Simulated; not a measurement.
# ClFH₃Si₂ radical: single points with varied inputs, part 2 of 2

Gaussian basis; the settings change from run to run. The steps go on from the part before.

### 7 SPW92/def2-SVPD

in.yaml reads:

```yaml
crystal:
  periodic: [false, false, false]
  atoms:
    - {symbol: F, position_ang: [-0.397268, -2.154197, 0.999114]}
    - {symbol: Si, position_ang: [-1.049475, -0.894513, 0.251860]}
    - {symbol: Si, position_ang: [0.534244, 0.848065, 0.105859]}
    - {symbol: Cl, position_ang: [-1.541546, -1.516112, -1.647161]}
    - {symbol: H, position_ang: [-0.126447, 1.966473, -0.612285]}
    - {symbol: H, position_ang: [0.889675, 1.270980, 1.484027]}
    - {symbol: H, position_ang: [1.752115, 0.411403, -0.627014]}
basis:
  gaussian: {orbitals: def2-SVPD}
magnetization: {spin_polarized: true, initial_magnetization: 1}
hamiltonian: {xc: {name: SPW92}}
output: {forces: true}
```

Run with:

```bash
$ dft run in.yaml --threads 4 --pin off --events-out ev --progress --plain --max-ram 10444MiB
```

Output, shortened:

```text
Functional definition: SPW92
  name "SPW92"
  cite "Dirac, Proc. Camb. Phil. Soc. 26, 376 (1930) doi:10.1017/S0305004100016108"
  cite "Slater, Phys. Rev. 81, 385 (1951) doi:10.1103/PhysRev.81.385"
  cite "Perdew & Wang, Phys. Rev. B 45, 13244 (1992) doi:10.1103/PhysRevB.45.13244"
[...]
1109 factors; their error is unknown
[...]
mean field -30912.99089924 eV, -1136.0314619693 hartree, gradient 8.5e-6 eV, S^2 0.751151; 0 other end points of the search recorded, 0 dependent functions left out
[...]
reference -30912.99094669 eV, -1136.0314637131 hartree; 29, 28 occupied and 93, 94 virtual orbitals, 1109 factors
Total energy: -30912.99094669 eV, -1136.0314637131 hartree
Atom 0 at    -0.397268    -2.154197     0.999114 Å, force     0.597406    -1.074819     0.580718 eV/Å
Atom 1 at    -1.049475    -0.894513     0.251860 Å, force    -0.553006     1.283125    -0.191733 eV/Å
Atom 2 at     0.534244     0.848065     0.105859 Å, force    -0.158989    -0.261606    -0.003364 eV/Å
Atom 3 at    -1.541546    -1.516112    -1.647161 Å, force    -0.043820    -0.136221    -0.367659 eV/Å
Atom 4 at    -0.126447     1.966473    -0.612285 Å, force    -0.163910     0.223253    -0.152745 eV/Å
Atom 5 at     0.889675     1.270980     1.484027 Å, force     0.056767     0.075210     0.301365 eV/Å
Atom 6 at     1.752115     0.411403    -0.627014 Å, force     0.265552    -0.108941    -0.166582 eV/Å
Dipole moment:     0.097683     0.341939     0.051665 e Å
```

It took 0.9 s on 4 threads of Arm Neoverse V2, shared host.

Largest force 1.410 eV/Å, dipole 1.73 D, ⟨S²⟩ 0.751.

### 8 SVWN5/cc-pVDZ

This run has restricted open-shell orbitals.

in.yaml: that of step 7 with these lines changed.

```diff
@@ -11,5 +11,5 @@
 basis:
-  gaussian: {orbitals: def2-SVPD}
-magnetization: {spin_polarized: true, initial_magnetization: 1}
-hamiltonian: {xc: {name: SPW92}}
+  gaussian: {orbitals: cc-pVDZ}
+magnetization: {spin_polarized: false, initial_magnetization: 1}
+hamiltonian: {xc: {name: SVWN5}}
 output: {forces: true}
```

The command is unchanged.

Output, shortened:

```text
Functional definition: SVWN5
  name "SVWN5"
  cite "Dirac, Proc. Camb. Phil. Soc. 26, 376 (1930) doi:10.1017/S0305004100016108"
  cite "Slater, Phys. Rev. 81, 385 (1951) doi:10.1103/PhysRev.81.385"
  cite "Vosko, Wilk & Nusair, Can. J. Phys. 58, 1200 (1980) doi:10.1139/p80-159"
[...]
1050 factors; their error is unknown
[...]
mean field -30923.75669653 eV, -1136.4270977225 hartree, gradient 3.5e-5 eV, S^2 0.750000; 0 other end points of the search recorded, 0 dependent functions left out
[...]
reference -30923.75673084 eV, -1136.4270989831 hartree; 29, 28 occupied and 54, 55 virtual orbitals, 1050 factors
Total energy: -30923.75673084 eV, -1136.4270989831 hartree
Atom 0 at    -0.397268    -2.154197     0.999114 Å, force     0.712753    -1.306153     0.738967 eV/Å
Atom 1 at    -1.049475    -0.894513     0.251860 Å, force    -0.654609     1.506831    -0.187242 eV/Å
Atom 2 at     0.534244     0.848065     0.105859 Å, force    -0.222987    -0.329824    -0.007074 eV/Å
Atom 3 at    -1.541546    -1.516112    -1.647161 Å, force    -0.091340    -0.173483    -0.523419 eV/Å
Atom 4 at    -0.126447     1.966473    -0.612285 Å, force    -0.197857     0.310651    -0.202025 eV/Å
Atom 5 at     0.889675     1.270980     1.484027 Å, force     0.093907     0.112989     0.393715 eV/Å
Atom 6 at     1.752115     0.411403    -0.627014 Å, force     0.360133    -0.121012    -0.212921 eV/Å
Dipole moment:     0.084131     0.304657     0.068086 e Å
```

Run time: 0.6 s. Hardware: 4 threads of Arm Neoverse V2, shared host.

Largest force 1.661 eV/Å, dipole 1.55 D.

### 9 PBEsol/def2-SVPD

This run has restricted open-shell orbitals, D3(BJ) dispersion, the search for lower states set to off.

in.yaml: that of step 8 with these lines changed.

```diff
@@ -11,5 +11,6 @@
 basis:
-  gaussian: {orbitals: cc-pVDZ}
+  gaussian: {orbitals: def2-SVPD}
 magnetization: {spin_polarized: false, initial_magnetization: 1}
-hamiltonian: {xc: {name: SVWN5}}
+hamiltonian: {xc: {name: PBEsol}, dispersion: d3bj}
+scf: {lower_state_search: off}
 output: {forces: true}
```

Same command.

Output, shortened:

```text
Functional definition: PBEsol
  name "PBEsol"
  cite "Perdew et al., Phys. Rev. Lett. 100, 136406 (2008) doi:10.1103/PhysRevLett.100.136406"
  cite "Perdew, Burke & Ernzerhof, Phys. Rev. Lett. 77, 3865 (1996) doi:10.1103/PhysRevLett.77.3865"
  parent pbesol
[...]
1109 factors; their error is unknown
[...]
mean field -30962.64282910 eV, -1137.8561367365 hartree, gradient 4.0e-6 eV, S^2 0.750000; 0 other end points of the search recorded, 0 dependent functions left out
[...]
reference -30962.64288035 eV, -1137.8561386197 hartree; 29, 28 occupied and 93, 94 virtual orbitals, 1109 factors
Total energy: -30962.72285869 eV, -1137.8590777696 hartree
Atom 0 at    -0.397268    -2.154197     0.999114 Å, force     0.722263    -1.347975     0.777416 eV/Å
Atom 1 at    -1.049475    -0.894513     0.251860 Å, force    -0.669832     1.493349    -0.200843 eV/Å
Atom 2 at     0.534244     0.848065     0.105859 Å, force    -0.125930    -0.191897    -0.002438 eV/Å
Atom 3 at    -1.541546    -1.516112    -1.647161 Å, force    -0.118609    -0.185571    -0.558276 eV/Å
Atom 4 at    -0.126447     1.966473    -0.612285 Å, force    -0.164601     0.254839    -0.166344 eV/Å
Atom 5 at     0.889675     1.270980     1.484027 Å, force     0.071947     0.091056     0.326959 eV/Å
Atom 6 at     1.752115     0.411403    -0.627014 Å, force     0.284762    -0.113801    -0.176474 eV/Å
Dipole moment:     0.093553     0.329873     0.059002 e Å
Checks for a lower state left out: stability, starts, cluster_reference, orbital_swaps, neighbouring_geometries, increment
```

Run time: 1.1 s. Hardware: 4 threads of Arm Neoverse V2, shared host.

Largest force 1.716 eV/Å, dipole 1.67 D.

### 10 r2SCAN/cc-pVTZ-DK

Set apart from the defaults: a point charge of 2.00 e beside it, high accuracy.

in.yaml: that of step 9 with these lines changed.

```diff
@@ -11,6 +11,6 @@
 basis:
-  gaussian: {orbitals: def2-SVPD}
-magnetization: {spin_polarized: false, initial_magnetization: 1}
-hamiltonian: {xc: {name: PBEsol}, dispersion: d3bj}
-scf: {lower_state_search: off}
+  gaussian: {orbitals: cc-pVTZ-DK, point_charges: [{charge: 2.00, position_ang: [4.656, 0.212, 0.875]}]}
+magnetization: {spin_polarized: true, initial_magnetization: 1}
+hamiltonian: {xc: {name: r2SCAN}}
+accuracy: high
 output: {forces: true}
```

The command is unchanged.

Output, shortened:

```text
Functional definition: r2SCAN
  name "r2SCAN"
  cite "Furness, Kaplan, Ning, Perdew & Sun, J. Phys. Chem. Lett. 11, 8208 (2020) doi:10.1021/acs.jpclett.0c02405"
  cite "Furness, Kaplan, Ning, Perdew & Sun, J. Phys. Chem. Lett. 11, 9248 (2020) doi:10.1021/acs.jpclett.0c03077"
  parent r2scan
[...]
2981 factors; integrals over basis functions are off by at most 3.7e-9 eV
[...]
mean field -31118.71313502 eV, -1143.5916146907 hartree, gradient 7.5e-8 eV, S^2 0.756340; 0 other end points of the search recorded, 0 dependent functions left out
[...]
reference -31118.71313785 eV, -1143.5916147946 hartree; 29, 28 occupied and 145, 146 virtual orbitals, 2981 factors
Total energy: -31118.71313785 eV, -1143.5916147946 hartree
Relativity: scalar
Atom 0 at    -0.397268    -2.154197     0.999114 Å, force     0.238868    -0.047410     0.190812 eV/Å
Atom 1 at    -1.049475    -0.894513     0.251860 Å, force    -0.436205    -0.246519    -0.490418 eV/Å
Atom 2 at     0.534244     0.848065     0.105859 Å, force    -1.028193     0.028500     0.099314 eV/Å
Atom 3 at    -1.541546    -1.516112    -1.647161 Å, force     0.106167     0.207176     0.317156 eV/Å
Atom 4 at    -0.126447     1.966473    -0.612285 Å, force     0.295949     0.007559    -0.032859 eV/Å
Atom 5 at     0.889675     1.270980     1.484027 Å, force     0.392474     0.033578     0.122853 eV/Å
Atom 6 at     1.752115     0.411403    -0.627014 Å, force     0.994162    -0.045136     0.007990 eV/Å
Dipole moment:    -0.832072     0.110174    -0.083094 e Å
```

It took 16 s on 4 threads of Arm Neoverse V2, shared host; peak memory 0.9 GiB.

Largest force 1.033 eV/Å, dipole 4.05 D, ⟨S²⟩ 0.756.

### 11 The runs in one table

```tsv
level	charge	multiplicity	geometry	functions	energy (eV)	time
RPBE/6-31G*	0	2	relaxed	78	-31041.760	0.55 s
B2GP-PLYP/def2-mTZVP	0	2	relaxed	94	-31029.203	4.1 s
r2SCANh/aug-pcseg-2	0	2	shaken	265	-31043.519	13 s
PBE-QIDH/pcseg-2	0	4	relaxed	174	-31019.938	15 s
PBE0-DH/cc-pVTZ	0	2	relaxed	174	-31032.611	10 s
SPW92/def2-SVPD	0	2	relaxed	122	-30912.991	0.9 s
SVWN5/cc-pVDZ	0	2	relaxed	83	-30923.757	0.6 s
PBEsol/def2-SVPD	0	2	relaxed	122	-30962.723	1.1 s
r2SCAN/cc-pVTZ-DK	0	2	relaxed, point charge	174	-31118.713	16 s
```

### 12 Outcome

The summary covers parts 1 to 2.

```
                                         quantity                    value
                                             runs                        9
                                         quickest      RPBE/6-31G*, 0.55 s
                                          slowest  r2SCAN/cc-pVTZ-DK, 16 s
spread of total energies, same state and geometry                 128.8 eV
                  dipole, same state and geometry           1.55 to 2.01 D
```

Run time spans a factor of 28, from RPBE/6-31G* to r2SCAN/cc-pVTZ-DK. The jobs differ in tasks and options as well as level. The totals spread over 129 eV; they can't be compared across methods or bases. At the PBE0-D4/def2-TZVP geometry and in the same state, the sound runs without point charges leave forces up to 1.72 eV/Å (PBEsol/def2-SVPD), against 2.7 eV/Å where the atoms were moved. At that geometry and state the dipole changes by 29 % between the lowest and highest value.
